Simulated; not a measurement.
# Ca3Mg: energies, forces and stress near the listed structure

A set of self-consistent runs on Ca3Mg under moves of single atoms, distortions along a subgroup's directions, swapped elements, distortions that keep the symmetry, to map its energy surface near the listed cell.

Program: an electronic-structure code. Level of theory: DFT PBEsol, scalar-relativistic, plane waves, PAW. These are calculated values, not measurements.

## 1. The structure to begin with

The structure is tetragonal, space group I4/mmm (No. 139). Conventional cell: a = 5.283 Å, b = 5.283 Å, c = 10.592 Å, α = 90.00°, β = 90.00°, γ = 90.00°. Around Ca (site symmetry 4/mmm) lie 4 Mg at 3.74 Å and 8 Ca at 3.74 Å. Around Ca (site symmetry -4m2) lie 8 Ca at 3.74 Å and 4 Mg at 3.74 Å. Around Mg (site symmetry 4/mmm) lie 12 Ca at 3.74 Å.

As a file:

```cif
data_structure
_symmetry_space_group_name_H-M 'P 1'
_symmetry_Int_Tables_number 1
_cell_length_a 6.4809
_cell_length_b 6.4809
_cell_length_c 6.4809
_cell_angle_alpha 131.891
_cell_angle_beta 131.891
_cell_angle_gamma 70.401
_cell_volume 147.82
loop_
_atom_site_label
_atom_site_type_symbol
_atom_site_fract_x
_atom_site_fract_y
_atom_site_fract_z
_atom_site_occupancy
Ca1 Ca 0.50000 0.50000 0.00000 1
Ca2 Ca 0.25000 0.75000 0.50000 1
Ca3 Ca 0.75000 0.25000 0.50000 1
Mg1 Mg 0.00000 0.00000 0.00000 1
```

The structure comes from the Materials Project (structure only).

## 2. Strain and moves within the space group

The change: strain xx, yy, zz, yz, xz, xy = -6.2, -6.2, +2.8, +0.0, +0.0, +0.0 %.

input.yaml reads:

```yaml
crystal:
  lattice:
    - [-2.4776231423, 2.4776231423, 5.4436509444]
    - [2.4776231423, -2.4776231423, 5.4436509444]
    - [2.4776231423, 2.4776231423, -5.4436509444]
  atoms:
    - { symbol: Ca, position: [0.5, 0.5, 0.0] }
    - { symbol: Ca, position: [0.25, 0.75, 0.5] }
    - { symbol: Ca, position: [0.75, 0.25, 0.5] }
    - { symbol: Mg, position: [0.0, 0.0, 0.0] }
basis:
  ecutwfc: 420
kpoints:
  mp_grid: { grid: [10, 10, 10] }
hamiltonian:
  xc: pbesol
scf:
  occupations: { method: gaussian, width: 0.1 }
output:
  forces: true
  stress: true
  eigenvalues: true
  populations: true
```

Started as:

```bash
$ dft run input.yaml --threads 1 --pin off --max-ram 1331MiB --backend cpu --events-out ev --progress --plain --runs-dir out
```

Standard output (excerpt; [...] marks lines left out):

```text
Warning: RAYON_NUM_THREADS=1 ignored (pool sized by the plan → 1); use --threads N
[...]
Pseudopotentials: kind: paw
Pseudopotential: Ca, paw, valence charge 10, recommended cutoff 420 eV (normal), Ca.paw
Pseudopotential: Mg, paw, valence charge 10, recommended cutoff 420 eV (normal), Mg.paw
Functional definition: PBEsol
[...]
Crystal: 4 atoms, lattice volume = 133.666 Å³
Basis set: ecut = 420 eV, 2583 PW (Γ), exchange–correlation on 90×90×90 points (8 copies of the dense FFT grid, shifted against one another)
Bands: 24, of which v1, the nominal top of the filled ones, is band 20 counted from 1 (19 counted from 0)
Symmetry: 16 space group operations
Space group: I4/mmm (ITA 139), of the structure as read, at distance tolerance 5.1e-5 Å
k-points: 102 of 1000
[...]
SCF iter   1: F=—  HF=-7293.205226 eV  |F-HF|=—  |Δ(HF+E_count)|=         —  Δρ=2.55e-3  dr2=1.04e-2  ethr=1.77e-3  ⟨swp⟩=7.8  Hψ=13055  notcnv=0
[...]
SCF iter   7: F=-7293.202040 eV  HF=-7293.202040 eV  |F-HF|=3.49e-9  |Δ(HF+E_count)|=   1.73e-8  Δρ=1.90e-6  dr2=7.96e-9  ethr=2.50e-10  ⟨swp⟩=5.1  Hψ=9895  notcnv=0
[...]
SCF converged after 7 iterations
Free energy (F): -7293.202040 eV
[...]
E sigma→0 (E₀):  -7293.190375 eV
Entropy (-TS):   -0.023331 eV (-5.833 meV/atom)
Fermi energy:    5.755699 eV
[...]
--- Forces (eV/Å), atoms counted from 1 ---
  atom   1  Ca     0.00000000     0.00000000     0.00000000
  atom   2  Ca     0.00000000     0.00000000     0.00000000
  atom   3  Ca     0.00000000     0.00000000     0.00000000
  atom   4  Mg     0.00000000     0.00000000     0.00000000
[...]
--- Stress (GPa, compression-positive) ---
        1.682293      -0.000000       0.000000
       -0.000000       1.682293       0.000000
       -0.000000      -0.000000       0.346010
  P = ⅓ Tr σ = 1.2369 GPa (12.369 kbar)
--- Band table (eV; the first three rows and the last of 102) ---
  k-point 0: bands = ["-69.7660", "-36.7129", "-36.7129", "-36.6977", "-35.7574", "-35.7216", "-35.6909", "-16.9459", "-16.9093", "-16.9093", "-16.8372", "-16.8372", "-16.7765", "-16.7444", "-16.7075", "-16.7075", "0.9718", "4.9427", "5.4847", "6.1970", "6.2986", "6.2986", "6.6927", "6.7362"]
[...]
--- Löwdin populations: 4 sites ---
  site symbol       q [e]
     0     Ca      9.4538
     1     Ca      9.4120
     2     Ca      9.4120
     3     Mg      9.5814
  spilling = 0.053521 (of n_electrons = 40.000000)
```

Wall time 14 s (1 thread of an x86-64 CPU, shared host); peak memory 0.59 GiB.

Per atom:

```
atom  Löwdin electrons
 Ca1              9.45
 Ca2              9.41
 Ca3              9.41
 Mg4              9.58
```

The Löwdin counts miss 2.14 of the 40 electrons, which the atomic orbitals do not span, so they are no charges.

## 3. A distortion that keeps the symmetry

The change: strain xx, yy, zz, yz, xz, xy = -0.5, -0.5, -6.5, +0.0, +0.0, +0.0 %.

Changes to input.yaml since step 2:

```diff
@@ -2,5 +2,5 @@
   lattice:
-    - [-2.4776231423, 2.4776231423, 5.4436509444]
-    - [2.4776231423, -2.4776231423, 5.4436509444]
-    - [2.4776231423, 2.4776231423, -5.4436509444]
+    - [-2.6278797813, 2.6278797813, 4.9505019567]
+    - [2.6278797813, -2.6278797813, 4.9505019567]
+    - [2.6278797813, 2.6278797813, -4.9505019567]
   atoms:
@@ -13,3 +13,3 @@
 kpoints:
-  mp_grid: { grid: [10, 10, 10] }
+  mp_grid: { grid: [12, 12, 12] }
 hamiltonian:
```

Started as:

```bash
$ dft run input.yaml --threads 1 --pin off --max-ram 1331MiB --backend cpu --events-out ev --progress --plain --runs-dir out
```

Standard output (excerpt; [...] marks lines left out):

```text
Warning: RAYON_NUM_THREADS=1 ignored (pool sized by the plan → 1); use --threads N
[...]
[... 4 set-up lines as earlier in the session ...]
[...]
Crystal: 4 atoms, lattice volume = 136.748 Å³
Basis set: ecut = 420 eV, 2697 PW (Γ), exchange–correlation on 90×90×90 points (8 copies of the dense FFT grid, shifted against one another)
Bands: 24, of which v1, the nominal top of the filled ones, is band 20 counted from 1 (19 counted from 0)
[... 1 set-up line as earlier in the session ...]
Space group: I4/mmm (ITA 139), of the structure as read, at distance tolerance 5.2e-5 Å
k-points: 163 of 1728
[...]
SCF iter   1: F=—  HF=-7293.251317 eV  |F-HF|=—  |Δ(HF+E_count)|=         —  Δρ=2.30e-3  dr2=8.72e-3  ethr=1.77e-3  ⟨swp⟩=8.0  Hψ=21021  notcnv=0
[...]
Fermi energy:    5.586283 eV
[...]
--- Forces (eV/Å), atoms counted from 1 ---
  atom   1  Ca    -0.00000000     0.00000000    -0.00000000
  atom   2  Ca     0.00000000     0.00000000     0.00000000
  atom   3  Ca    -0.00000000     0.00000000     0.00000000
  atom   4  Mg    -0.00000000     0.00000000     0.00000000
[...]
--- Stress (GPa, compression-positive) ---
        0.562419       0.000000       0.000000
        0.000000       0.562419       0.000000
        0.000000      -0.000000       0.617543
  P = ⅓ Tr σ = 0.5808 GPa (5.808 kbar)
--- Band table (eV; the first three rows and the last of 163) ---
  k-point 0: bands = ["-69.9259", "-36.8686", "-36.8686", "-36.8635", "-36.0310", "-35.9500", "-35.9360", "-17.2075", "-17.1176", "-17.1176", "-17.0965", "-17.0965", "-17.0199", "-16.9846", "-16.9692", "-16.9692", "0.8551", "5.2223", "5.4212", "5.8607", "5.8607", "6.3538", "6.5165", "6.7740"]
[...]
--- Löwdin populations: 4 sites ---
  site symbol       q [e]
     0     Ca      9.4562
     1     Ca      9.4108
     2     Ca      9.4108
     3     Mg      9.5602
  spilling = 0.054051 (of n_electrons = 40.000000)
```

Wall time 18 s (1 thread of an x86-64 CPU, shared host); peak memory 0.67 GiB.

Per atom:

```
atom  Löwdin electrons
 Ca1              9.46
 Ca2              9.41
 Ca3              9.41
 Mg4              9.56
```

The Löwdin counts miss 2.16 of the 40 electrons, which the atomic orbitals do not span, so they are no charges.

## 4. Strain and moves within the space group

The change: strain xx, yy, zz, yz, xz, xy = +3.0, +3.0, -6.0, +0.0, +0.0, +0.0 %.

Changes to input.yaml since step 3:

```diff
@@ -2,5 +2,5 @@
   lattice:
-    - [-2.6278797813, 2.6278797813, 4.9505019567]
-    - [2.6278797813, -2.6278797813, 4.9505019567]
-    - [2.6278797813, 2.6278797813, -4.9505019567]
+    - [-2.7207599401, 2.7207599401, 4.9778285114]
+    - [2.7207599401, -2.7207599401, 4.9778285114]
+    - [2.7207599401, 2.7207599401, -4.9778285114]
   atoms:
@@ -22,2 +22 @@
   eigenvalues: true
-  populations: true
```

Started as:

```bash
$ dft run input.yaml --threads 1 --pin off --max-ram 1331MiB --backend cpu --events-out ev --progress --plain --runs-dir out
```

Standard output (excerpt; [...] marks lines left out):

```text
Warning: RAYON_NUM_THREADS=1 ignored (pool sized by the plan → 1); use --threads N
[...]
[... 4 set-up lines as earlier in the session ...]
[...]
Crystal: 4 atoms, lattice volume = 147.394 Å³
Basis set: ecut = 420 eV, 2873 PW (Γ), exchange–correlation on 90×90×90 points (8 copies of the dense FFT grid, shifted against one another)
Bands: 24, of which v1, the nominal top of the filled ones, is band 20 counted from 1 (19 counted from 0)
[... 1 set-up line as earlier in the session ...]
Space group: I4/mmm (ITA 139), of the structure as read, at distance tolerance 5.3e-5 Å
k-points: 163 of 1728
[...]
SCF iter   1: F=—  HF=-7293.235028 eV  |F-HF|=—  |Δ(HF+E_count)|=         —  Δρ=2.07e-3  dr2=7.85e-3  ethr=1.77e-3  ⟨swp⟩=8.1  Hψ=21315  notcnv=0
[...]
SCF converged after 6 iterations
Free energy (F): -7293.233144 eV
[...]
E sigma→0 (E₀):  -7293.221798 eV
Entropy (-TS):   -0.022692 eV (-5.673 meV/atom)
Fermi energy:    5.043024 eV
[...]
--- Forces (eV/Å), atoms counted from 1 ---
  atom   1  Ca     0.00000000    -0.00000000     0.00000000
  atom   2  Ca    -0.00000000     0.00000000     0.00000000
  atom   3  Ca     0.00000000    -0.00000000    -0.00000000
  atom   4  Mg     0.00000000     0.00000000     0.00000000
[...]
--- Stress (GPa, compression-positive) ---
       -0.964679      -0.000000       0.000000
       -0.000000      -0.964679      -0.000000
        0.000000       0.000000      -0.899922
  P = ⅓ Tr σ = -0.9431 GPa (-9.431 kbar)
--- Band table (eV; the first three rows and the last of 163) ---
  k-point 0: bands = ["-70.6225", "-37.5642", "-37.5642", "-37.5604", "-36.7572", "-36.6822", "-36.6733", "-17.8997", "-17.8325", "-17.8325", "-17.7972", "-17.7972", "-17.7454", "-17.7188", "-17.7065", "-17.7065", "0.4662", "4.8208", "4.9538", "5.2826", "5.2826", "5.7962", "5.9504", "6.1083"]
[...]
```

Run time: 16 s. Hardware: 1 thread of an x86-64 CPU, shared host; peak memory 0.73 GiB.

## 5. A single atom displaced

The change: atom 3 (Ca) moved by 0.38 Å.

input.yaml reads:

```yaml
crystal:
  lattice:
    - [-2.64164274, 2.64164274, 5.29584394]
    - [2.64164274, -2.64164274, 5.29584394]
    - [2.64164274, 2.64164274, -5.29584394]
  atoms:
    - { symbol: Ca, position: [0.5, 0.5, 0.0] }
    - { symbol: Ca, position: [0.25, 0.75, 0.5] }
    - { symbol: Ca, position: [0.75, 0.3209785609, 0.5709785609] }
    - { symbol: Mg, position: [0.0, 0.0, 0.0] }
basis:
  ecutwfc: 420
kpoints:
  mp_grid: { grid: [10, 10, 10] }
hamiltonian:
  xc: pbesol
scf:
  occupations: { method: gaussian, width: 0.1 }
output:
  forces: true
  stress: true
  eigenvalues: true
```

Started as:

```bash
$ dft run input.yaml --threads 1 --pin off --max-ram 1331MiB --backend cpu --events-out ev --progress --plain --runs-dir out
```

Standard output (excerpt; [...] marks lines left out):

```text
Warning: RAYON_NUM_THREADS=1 ignored (pool sized by the plan → 1); use --threads N
[...]
[... 4 set-up lines as earlier in the session ...]
[...]
Crystal: 4 atoms, lattice volume = 147.823 Å³
Basis set: ecut = 420 eV, 2897 PW (Γ), exchange–correlation on 90×90×90 points (8 copies of the dense FFT grid, shifted against one another)
Bands: 24, of which v1, the nominal top of the filled ones, is band 20 counted from 1 (19 counted from 0)
Symmetry: 2 space group operations
Space group: Cm (ITA 8), of the structure as read, at distance tolerance 5.3e-5 Å
k-points: 282 of 1000 (time reversal used)
[...]
SCF converged after 7 iterations
Free energy (F): -7293.057847 eV
[...]
E sigma→0 (E₀):  -7293.046538 eV
Entropy (-TS):   -0.022618 eV (-5.655 meV/atom)
Fermi energy:    5.002227 eV
[...]
--- Forces (eV/Å), atoms counted from 1 ---
  atom   1  Ca     0.27774033     0.00000000    -0.11832323
  atom   2  Ca     0.53444640     0.00000000    -0.00489513
  atom   3  Ca    -0.96353289     0.00000000     0.05939834
  atom   4  Mg     0.15134699     0.00000000     0.06382138
[...]
--- Stress (GPa, compression-positive) ---
       -0.644184       0.000000      -0.642185
        0.000000      -0.532472       0.000000
       -0.642185       0.000000      -0.570017
  P = ⅓ Tr σ = -0.5822 GPa (-5.822 kbar)
--- Band table (eV; the first three rows and the last of 282) ---
  k-point 0: bands = ["-70.6793", "-37.6244", "-37.6216", "-37.6148", "-36.7641", "-36.7084", "-36.6857", "-17.9218", "-17.8582", "-17.8414", "-17.8330", "-17.8309", "-17.7561", "-17.7349", "-17.7112", "-17.7081", "0.4478", "4.5286", "4.8957", "5.3495", "5.3930", "5.8937", "5.9155", "5.9369"]
[...]
```

It took 45 s on 1 thread of an x86-64 CPU, shared host; peak memory 0.99 GiB.

## 6. A distortion of lower symmetry

Against the listed cell: strain xx, yy, zz, yz, xz, xy = -2.7, -3.9, -0.3, +0.0, +0.0, +0.0 %; atoms moved by 0.25 Å root mean square, at most 0.31 Å.

input.yaml reads:

```yaml
crystal:
  lattice:
    - [-2.5703448024, 2.5394639988, 5.2808567016]
    - [2.5703448024, -2.5394639988, 5.2808567016]
    - [2.5703448024, 2.5394639988, -5.2808567016]
  atoms:
    - { symbol: Ca, position: [0.484008132, 0.484008132, 0.0] }
    - { symbol: Ca, position: [0.2795044238, 0.7795044238, 0.5] }
    - { symbol: Ca, position: [0.7207610702, 0.2207610702, 0.5] }
    - { symbol: Mg, position: [0.0157263739, 0.0157263739, 0.0] }
basis:
  ecutwfc: 420
kpoints:
  mp_grid: { grid: [10, 10, 10] }
hamiltonian:
  xc: pbesol
scf:
  occupations: { method: gaussian, width: 0.1 }
output:
  forces: true
  stress: true
  eigenvalues: true
  populations: true
```

Started as:

```bash
$ dft run input.yaml --threads 1 --pin off --max-ram 1331MiB --backend cpu --events-out ev --progress --plain --runs-dir out
```

Standard output (excerpt; [...] marks lines left out):

```text
Warning: RAYON_NUM_THREADS=1 ignored (pool sized by the plan → 1); use --threads N
[...]
[... 4 set-up lines as earlier in the session ...]
[...]
Crystal: 4 atoms, lattice volume = 137.879 Å³
Basis set: ecut = 420 eV, 2709 PW (Γ), exchange–correlation on 90×90×90 points (8 copies of the dense FFT grid, shifted against one another)
Bands: 24, of which v1, the nominal top of the filled ones, is band 20 counted from 1 (19 counted from 0)
Symmetry: 4 space group operations
Space group: Imm2 (ITA 44), of the structure as read, at distance tolerance 5.2e-5 Å
k-points: 171 of 1000 (time reversal used)
[...]
Fermi energy:    5.495754 eV
[...]
--- Forces (eV/Å), atoms counted from 1 ---
  atom   1  Ca     0.00000000     0.00000000     0.57741202
  atom   2  Ca     0.00000000     0.00000000    -0.65322700
  atom   3  Ca     0.00000000     0.00000000     0.34076529
  atom   4  Mg     0.00000000     0.00000000    -0.26495065
[...]
--- Stress (GPa, compression-positive) ---
        1.851189       0.000000       0.000000
        0.000000       0.031617       0.000000
        0.000000       0.000000       0.594603
  P = ⅓ Tr σ = 0.8258 GPa (8.258 kbar)
--- Band table (eV; the first three rows and the last of 171) ---
  k-point 0: bands = ["-70.0412", "-36.9889", "-36.9801", "-36.9801", "-36.0911", "-36.0395", "-35.9999", "-17.2638", "-17.2546", "-17.1823", "-17.1671", "-17.1468", "-17.1022", "-17.0480", "-17.0455", "-17.0258", "0.8017", "4.8740", "5.4040", "5.9352", "6.0037", "6.1904", "6.4735", "6.5066"]
[...]
--- Löwdin populations: 4 sites ---
  site symbol       q [e]
     0     Ca      9.4376
     1     Ca      9.3941
     2     Ca      9.4062
     3     Mg      9.5749
  spilling = 0.054682 (of n_electrons = 40.000000)
```

Run time: 30 s. Hardware: 1 thread of an x86-64 CPU, shared host; peak memory 0.73 GiB.

Per atom:

```
atom  Löwdin electrons
 Ca1              9.44
 Ca2              9.39
 Ca3              9.41
 Mg4              9.57
```

The Löwdin counts miss 2.19 of the 40 electrons, which the atomic orbitals do not span, so they are no charges.

Sizes of the forces (eV/Å): Ca1 0.58, Ca2 0.65, Ca3 0.34, Mg4 0.26.

## 7. Substitution of an element: Mg → Hg, probe on a coarse mesh

The change: Hg takes all sites of Mg, and lengths are scaled by 0.992 as a first guess of the size; strain xx, yy, zz, yz, xz, xy = +0.5, +0.5, -5.5, +0.0, +0.0, +0.0 %.

input.yaml reads:

```yaml
crystal:
  lattice:
    - [-2.6327141771, 2.6327141771, 4.9627585344]
    - [2.6327141771, -2.6327141771, 4.9627585344]
    - [2.6327141771, 2.6327141771, -4.9627585344]
  atoms:
    - { symbol: Ca, position: [0.5, 0.5, 0.0] }
    - { symbol: Ca, position: [0.25, 0.75, 0.5] }
    - { symbol: Ca, position: [0.75, 0.25, 0.5] }
    - { symbol: Hg, position: [0.0, 0.0, 0.0] }
basis:
  ecutwfc: 420
kpoints:
  mp_grid: { grid: [6, 6, 6] }
hamiltonian:
  xc: pbesol
scf:
  occupations: { method: gaussian, width: 0.1 }
output:
  forces: true
  stress: true
  eigenvalues: true
```

Started as:

```bash
$ dft run input.yaml --threads 1 --pin off --max-ram 1331MiB --backend cpu --events-out ev --progress --plain --runs-dir out
```

Standard output (excerpt; [...] marks lines left out):

```text
Warning: RAYON_NUM_THREADS=1 ignored (pool sized by the plan → 1); use --threads N
[...]
[... 2 set-up lines as earlier in the session ...]
Pseudopotential: Hg, paw, valence charge 20, recommended cutoff 420 eV (normal), Hg.paw
[... 1 set-up line as earlier in the session ...]
[...]
Crystal: 4 atoms, lattice volume = 137.591 Å³
Basis set: ecut = 420 eV, 2697 PW (Γ), exchange–correlation on 90×90×90 points (8 copies of the dense FFT grid, shifted against one another)
Bands: 30, of which v1, the nominal top of the filled ones, is band 25 counted from 1 (24 counted from 0)
[... 2 set-up lines as earlier in the session ...]
k-points: 30 of 216
[...]
SCF iter   1: F=—  HF=-19049.865937 eV  |F-HF|=—  |Δ(HF+E_count)|=         —  Δρ=3.03e-3  dr2=3.05e-2  ethr=1.77e-3  ⟨swp⟩=8.2  Hψ=4152  notcnv=0
[...]
SCF iter   7: F=-19049.859309 eV  HF=-19049.859309 eV  |F-HF|=5.37e-9  |Δ(HF+E_count)|=  7.31e-10  Δρ=2.09e-6  dr2=1.09e-8  ethr=2.00e-10  ⟨swp⟩=6.5  Hψ=3507  notcnv=0
[...]
SCF converged after 7 iterations
Free energy (F): -19049.859309 eV
[...]
E sigma→0 (E₀):  -19049.850486 eV
Entropy (-TS):   -0.017646 eV (-4.412 meV/atom)
Fermi energy:    7.212744 eV
[...]
--- Forces (eV/Å), atoms counted from 1 ---
  atom   1  Ca    -0.00000000     0.00000000    -0.00000000
  atom   2  Ca     0.00000000     0.00000000     0.00000000
  atom   3  Ca     0.00000000    -0.00000000     0.00000000
  atom   4  Hg    -0.00000000     0.00000000    -0.00000000
[...]
--- Stress (GPa, compression-positive) ---
       -2.051348       0.000000       0.000000
        0.000000      -2.051348      -0.000000
       -0.000000      -0.000000      -1.490276
  P = ⅓ Tr σ = -1.8643 GPa (-18.643 kbar)
--- Band table (eV; the first three rows and the last of 30) ---
[...]
```

It took 4.3 s on 1 thread of an x86-64 CPU, shared host; peak memory 0.49 GiB.

## 8. Substitution of an element: Mg → Hg

Changes to input.yaml since step 7:

```diff
@@ -13,3 +13,3 @@
 kpoints:
-  mp_grid: { grid: [6, 6, 6] }
+  mp_grid: { grid: [12, 12, 12] }
 hamiltonian:
```

Started as:

```bash
$ dft run input.yaml --threads 1 --pin off --max-ram 1331MiB --backend cpu --events-out ev --progress --plain --runs-dir out
```

Standard output (excerpt; [...] marks lines left out):

```text
Warning: RAYON_NUM_THREADS=1 ignored (pool sized by the plan → 1); use --threads N
[...]
[... 4 set-up lines as earlier in the session ...]
[...]
Crystal: 4 atoms, lattice volume = 137.591 Å³
Basis set: ecut = 420 eV, 2697 PW (Γ), exchange–correlation on 90×90×90 points (8 copies of the dense FFT grid, shifted against one another)
Bands: 30, of which v1, the nominal top of the filled ones, is band 25 counted from 1 (24 counted from 0)
[... 2 set-up lines as earlier in the session ...]
k-points: 163 of 1728
[...]
SCF iter   1: F=—  HF=-19049.845830 eV  |F-HF|=—  |Δ(HF+E_count)|=         —  Δρ=3.07e-3  dr2=3.34e-2  ethr=1.77e-3  ⟨swp⟩=8.3  Hψ=22620  notcnv=0
[...]
SCF iter   6: F=-19049.839120 eV  HF=-19049.839120 eV  |F-HF|=1.92e-8  |Δ(HF+E_count)|=   8.31e-7  Δρ=1.01e-5  dr2=9.91e-8  ethr=2.00e-10  ⟨swp⟩=6.1  Hψ=26146  notcnv=0
[...]
SCF converged after 6 iterations
Free energy (F): -19049.839120 eV
[...]
E sigma→0 (E₀):  -19049.826747 eV
Entropy (-TS):   -0.024747 eV (-6.187 meV/atom)
Fermi energy:    7.219867 eV
[...]
--- Forces (eV/Å), atoms counted from 1 ---
  atom   1  Ca    -0.00000000    -0.00000000     0.00000000
  atom   2  Ca     0.00000000     0.00000000     0.00000000
  atom   3  Ca    -0.00000000     0.00000000     0.00000000
  atom   4  Hg    -0.00000000     0.00000000     0.00000000
[...]
--- Stress (GPa, compression-positive) ---
       -2.036437       0.000000      -0.000000
        0.000000      -2.036437       0.000000
       -0.000000      -0.000000      -1.590076
  P = ⅓ Tr σ = -1.8876 GPa (-18.876 kbar)
--- Band table (eV; the first three rows and the last of 163) ---
[...]
```

Wall time 20 s (1 thread of an x86-64 CPU, shared host); peak memory 0.77 GiB.

## 9. Summary of results

| step | case | energy (meV/atom) | pressure (GPa) | largest force (eV/Å) | gap on the mesh (eV) |
| --- | --- | --- | --- | --- | --- |
| 2 | strain and moves within the space group | +0.0 | 1.2 | 0.00 | 0.00 |
| 3 | a distortion that keeps the symmetry | -11.8* | 0.6 | 0.00 | 0.00 |
| 4 | strain and moves within the space group | -7.9* | -0.9 | 0.00 | 0.00 |
| 5 | a single atom displaced | +36.0 | -0.6 | 0.97 | 0.00 |
| 6 | a distortion of lower symmetry | +41.1 | 0.8 | 0.65 | 0.00 |
| 8 | substitution of an element: Mg → Hg | n/a | -1.9 | 0.00 | 0.00 |

Energies are counted from step 2, with the smearing taken to zero; a star marks another k mesh, which blurs the difference by a few meV. Other atoms or functionals have another zero of energy (n/a). A gap of 0.00 means a metal on the mesh.

Among the distorted cells of the listed formula and level the largest force, 0.97 eV/Å, acts on Ca3 in step 5. The distorted cells of the listed formula and level are metallic on the mesh. Spin-orbit coupling is left out, which matters for the bands of Hg.
